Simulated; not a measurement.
# Fr²⁺ in [Hg] 6p5: an all-electron calculation

Wanted: eigenvalues, radial structure and energy terms of the francium ion Fr2+.

Program: a radial shooting solver on a logarithmic mesh, Libxc functionals. Level of theory: scalar-relativistic Kohn-Sham, exchange-only B88, spin-polarised, spherical densities, finite nucleus; open shells are filled with parallel spins first. These are calculated values, not measurements, unless marked.

### Step 1. Starting point

| Item | Value |
| --- | --- |
| element | francium (Z = 87) |
| charge | +2 |
| electrons | 85 |
| configuration | [Hg] 6p5 |
| nuclear rms radius | 5.6951 fm |

Outer shells as boxes (Hund's rule):

Fr²⁺
```
[Hg] core
6p [↑↓][↑↓][↑ ]
```

In the logs a row gives level, spin channel, occupation and eigenvalue; Etot, Ekin, Encl (electron-nucleus), Eh (Hartree) and Exc are energies, all in hartree; err is the last residual, it the number of iterations.

### Step 2. The run

The run's settings:

```text
Z 87
configuration [Hg] 6p5
relativity scalar-relativistic
functional b88,
spin polarised
nucleus finite rms 5.6951 fm
c 137.035999084
```

Run with:

```
$ python run_ks.py task.json out
```

The same process makes all the runs of this session.

Log:

```text
1s      1   1.0000       -3723.91005082
2s      1   1.0000        -681.78040787
2p      1   3.0000        -576.71064410
3s      1   1.0000        -168.58685480
3p      1   3.0000        -138.95929839
3d      1   5.0000        -110.95023510
4s      1   1.0000         -41.18825735
4p      1   3.0000         -31.48623300
4d      1   5.0000         -20.95267440
4f      1   7.0000          -9.51742185
5s      1   1.0000          -8.68657172
5p      1   3.0000          -5.81865277
5d      1   5.0000          -2.66082650
6s      1   1.0000          -1.58052580
6p      1   3.0000          -0.95989086
1s      2   1.0000       -3723.90904059
2s      2   1.0000        -681.77997906
2p      2   3.0000        -576.70991029
3s      2   1.0000        -168.58624193
3p      2   3.0000        -138.95860910
3d      2   5.0000        -110.94959308
4s      2   1.0000         -41.18719716
4p      2   3.0000         -31.48510601
4d      2   5.0000         -20.95141977
4f      2   7.0000          -9.51605774
5s      2   1.0000          -8.68357656
5p      2   3.0000          -5.81558509
5d      2   5.0000          -2.65477797
6s      2   1.0000          -1.55332220
6p      2   2.0000          -0.92919189
Etot -24243.934958704915
Ekin 27893.03812404593
Encl -60835.24592620843
Eh 9121.969277007034
Exc -423.6964335494414
err 1.0348200205406739e-08
it 15
```

It took 0.43 s on 1 thread of Intel Xeon Platinum 8259CL at 2.50GHz, shared host; peak memory 0.24 GiB.

Residual by iteration: 1.8e+01, 8.5e+00, 1.0e+00, 4.0e-01, 5.1e-02, 3.9e-03, 2.2e-03, 1.6e-04, 2.2e-05, 4.7e-06, 5.8e-07, 1.3e-07, 3.5e-08, 1.0e-08, 1.0e-08.

### Step 3. Shells

From the orbitals of this run (lengths in bohr):

| level | occupation | energy (eV) | <r> | outermost maximum (interpolated) | 90 % within | nodes |
| --- | --- | --- | --- | --- | --- | --- |
| 1s up | 1 | -101333 | 0.01480 | 0.00895 | 0.0273 | 0 |
| 1s down | 1 | -101333 | 0.01480 | 0.00895 | 0.0273 | 0 |
| 2s up | 1 | -18552.2 | 0.06222 | 0.0525 | 0.0970 | 1 |
| 2s down | 1 | -18552.2 | 0.06222 | 0.0525 | 0.0970 | 1 |
| 2p up | 3 | -15693.1 | 0.05718 | 0.0443 | 0.0934 | 0 |
| 2p down | 3 | -15693.1 | 0.05718 | 0.0443 | 0.0934 | 0 |
| 3s up | 1 | -4587.5 | 0.1605 | 0.148 | 0.236 | 2 |
| 3s down | 1 | -4587.5 | 0.1605 | 0.148 | 0.236 | 2 |
| 3p up | 3 | -3781.3 | 0.1635 | 0.150 | 0.245 | 1 |
| 3p down | 3 | -3781.3 | 0.1635 | 0.150 | 0.245 | 1 |
| 3d up | 5 | -3019.1 | 0.1484 | 0.122 | 0.230 | 0 |
| 3d down | 5 | -3019.1 | 0.1484 | 0.122 | 0.230 | 0 |
| 4s up | 1 | -1120.8 | 0.3503 | 0.332 | 0.501 | 3 |
| 4s down | 1 | -1120.8 | 0.3503 | 0.332 | 0.501 | 3 |
| 4p up | 3 | -856.78 | 0.3751 | 0.352 | 0.542 | 2 |
| 4p down | 3 | -856.75 | 0.3751 | 0.352 | 0.542 | 2 |
| 4d up | 5 | -570.15 | 0.3914 | 0.356 | 0.580 | 1 |
| 4d down | 5 | -570.12 | 0.3914 | 0.356 | 0.580 | 1 |
| 4f up | 7 | -258.98 | 0.3972 | 0.314 | 0.622 | 0 |
| 4f down | 7 | -258.95 | 0.3971 | 0.314 | 0.622 | 0 |
| 5s up | 1 | -236.37 | 0.7498 | 0.704 | 1.06 | 4 |
| 5s down | 1 | -236.29 | 0.7498 | 0.704 | 1.06 | 4 |
| 5p up | 3 | -158.33 | 0.8474 | 0.782 | 1.21 | 3 |
| 5p down | 3 | -158.25 | 0.8472 | 0.782 | 1.21 | 3 |
| 5d up | 5 | -72.405 | 1.034 | 0.907 | 1.52 | 2 |
| 5d down | 5 | -72.240 | 1.032 | 0.907 | 1.52 | 2 |
| 6s up | 1 | -43.008 | 1.740 | 1.57 | 2.48 | 5 |
| 6s down | 1 | -42.268 | 1.735 | 1.57 | 2.48 | 5 |
| 6p up | 3 | -26.120 | 2.158 | 1.91 | 3.12 | 4 |
| 6p down | 2 | -25.285 | 2.165 | 1.90 | 3.14 | 4 |

Radial density 4πr²ρ:

| r (bohr) | 4πr²ρ (e/bohr) |
| --- | --- |
| 0.000577 | 7.577 |
| 0.000903 | 14.36 |
| 0.00141 | 26.29 |
| 0.00221 | 45.65 |
| 0.00346 | 73.14 |
| 0.00542 | 103.6 |
| 0.00841 | 122.5 |
| 0.0132 | 117.6 |
| 0.0206 | 110.0 |
| 0.0323 | 144.1 |
| 0.0505 | 165.8 |
| 0.0790 | 132.4 |
| 0.124 | 159.4 |
| 0.194 | 105.6 |
| 0.303 | 110.2 |
| 0.474 | 62.46 |
| 0.736 | 32.26 |
| 1.15 | 15.47 |
| 1.80 | 6.088 |
| 2.82 | 1.674 |
| 4.42 | 0.08507 |

Electron localisation function: r (bohr), ELF and a bar.

```
 0.000577  1.00 ##############################
 0.000903  1.00 ##############################
  0.00141  1.00 ##############################
  0.00221  1.00 ##############################
  0.00346  1.00 ##############################
  0.00542  0.99 ##############################
  0.00841  0.95 #############################
   0.0132  0.69 #####################
   0.0206  0.34 ##########
   0.0323  0.59 ##################
   0.0505  0.71 #####################
   0.0790  0.35 ###########
    0.124  0.68 ####################
    0.194  0.38 ###########
    0.303  0.65 ###################
    0.474  0.49 ###############
    0.736  0.55 ################
     1.15  0.48 ##############
     1.80  0.55 ################
     2.82  0.65 ####################
     4.42  0.07 ##
```

Slater integrals of the outer shells (eV):

| integral | shells | value |
| --- | --- | --- |
| F0 | 6p, 6p | 11.354 |
| F2 | 6p, 6p | 6.215 |
| F0 | 6p, 6s | 12.436 |
| G1 | 6p, 6s | 7.765 |
| F0 | 6p, 5d | 13.893 |
| F2 | 6p, 5d | 4.536 |
| G1 | 6p, 5d | 1.491 |
| G3 | 6p, 5d | 1.361 |
| F0 | 6s, 6s | 14.066 |
| F0 | 6s, 5d | 16.595 |

X-ray form factor f at sin θ/λ (1/Å): 0.05: 83.97, 0.15: 77.29, 0.25: 68.90, 0.4: 58.25, 0.6: 47.26, 1: 32.84, 1.5: 22.06.

### Step 4. Summary of results

| quantity | value |
| --- | --- |
| total energy | -24243.9350 hartree |
| exchange-correlation share of it | 1.75 % |
| −T/E | 1.1505 |
| highest occupied level | 6p down, -25.285 eV |
| most extended occupied level | 6p down, <r> = 2.16 bohr |
| radius at density 0.001 e/bohr³ | 3.99 bohr |
| maxima of the radial density | 4 |
| ionisation energy, NIST | 34 (semi-emp.) eV |

What this shows: 6 principal shells are occupied and 4 maxima appear in the radial density; where shells overlap, one shows as a shoulder or not at all. −T/E is 1.151: with relativity the kinetic term as defined here no longer equals −E. Minus the highest eigenvalue, 25.285 eV, is 75 % of the tabulated ionisation energy (34 eV); the potential of a semilocal functional falls off too fast, so its top eigenvalue is too shallow. Open shells are spherical and high-spin; term and fine-structure splittings are not resolved. Spin-orbit splitting is averaged out at the scalar-relativistic level.
